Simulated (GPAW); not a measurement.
Input of a GPAW 26.7.0 run:

File run.py:

```python
from ase import Atoms
from ase.dft.bandgap import bandgap
from ase.io import write
from ase.units import Bohr, GPa
from gpaw import GPAW, PW
from gpaw.elf import elf_from_dft_calculation

atoms = Atoms(['W', 'Ge', 'Ge'],
              cell=[[-1.66, 1.66, 4.096],
                    [1.66, -1.66, 4.096],
                    [1.66, 1.66, -4.096]],
              scaled_positions=[[0.0, 0.0, 0.0],
                                [0.6667, 0.6667, 0.0],
                                [0.3333, 0.3333, 0.0]],
              pbc=True)

calc = GPAW(mode=PW(600),
            xc='PBE',
            kpts={'size': (11, 11, 11), 'gamma': True},
            occupations={'name': 'fermi-dirac', 'width': 0.05},
            nbands=23,
            convergence={'density': 1e-05, 'energy': 1e-05},
            maxiter=150,
            txt='gpaw.txt')
atoms.calc = calc
energy = atoms.get_potential_energy()
forces = atoms.get_forces()
stress = atoms.get_stress()
calc.write('gs.gpw')
write('result.traj', atoms)
print(f'Energy: {energy:.6f} eV')
print('Forces (eV/A):')
print(forces.round(4))
print('Stress (GPa):', (stress / GPa).round(3))
print('Fermi level:', round(calc.get_fermi_level(), 4), 'eV')
print(f'Gap: {bandgap(calc)[0]:.4f} eV, direct: {bandgap(calc, direct=True)[0]:.4f} eV')

# fields on the real-space grid
write('density.cube', atoms, data=calc.get_pseudo_density() * Bohr**3)
write('potential.cube', atoms, data=calc.get_electrostatic_potential())
write('elf.cube', atoms, data=elf_from_dft_calculation(calc).data)
```

Potentials or basis: GPAW PAW data sets (gpaw-data 1.2.1), pw.

Launch:

```bash
$ OMP_NUM_THREADS=1 python run.py
```

Task: Estimate the band gap on the k mesh.

Result: None (metal or under the smearing width).

Task: Estimate the largest force.

Result: 0.581 eV/Å.

Task: Estimate the pressure.

Result: 4.1 GPa.

Forces in eV/Å, atoms in the order of the input:
```
W    0.000  0.000  0.000
Ge   0.000  0.000 -0.581
Ge   0.000  0.000  0.581
```

Caveat: the cell's inner coordinates are idealised or old, which leaves forces on the atoms. Spin-orbit coupling is left out, which matters for the levels of W.

Run time: the PBE single point behind this (3 atoms in its input) took 71 s of wall time on one thread of Intel Xeon 6975P-C (Granite Rapids). The host was shared with other jobs.
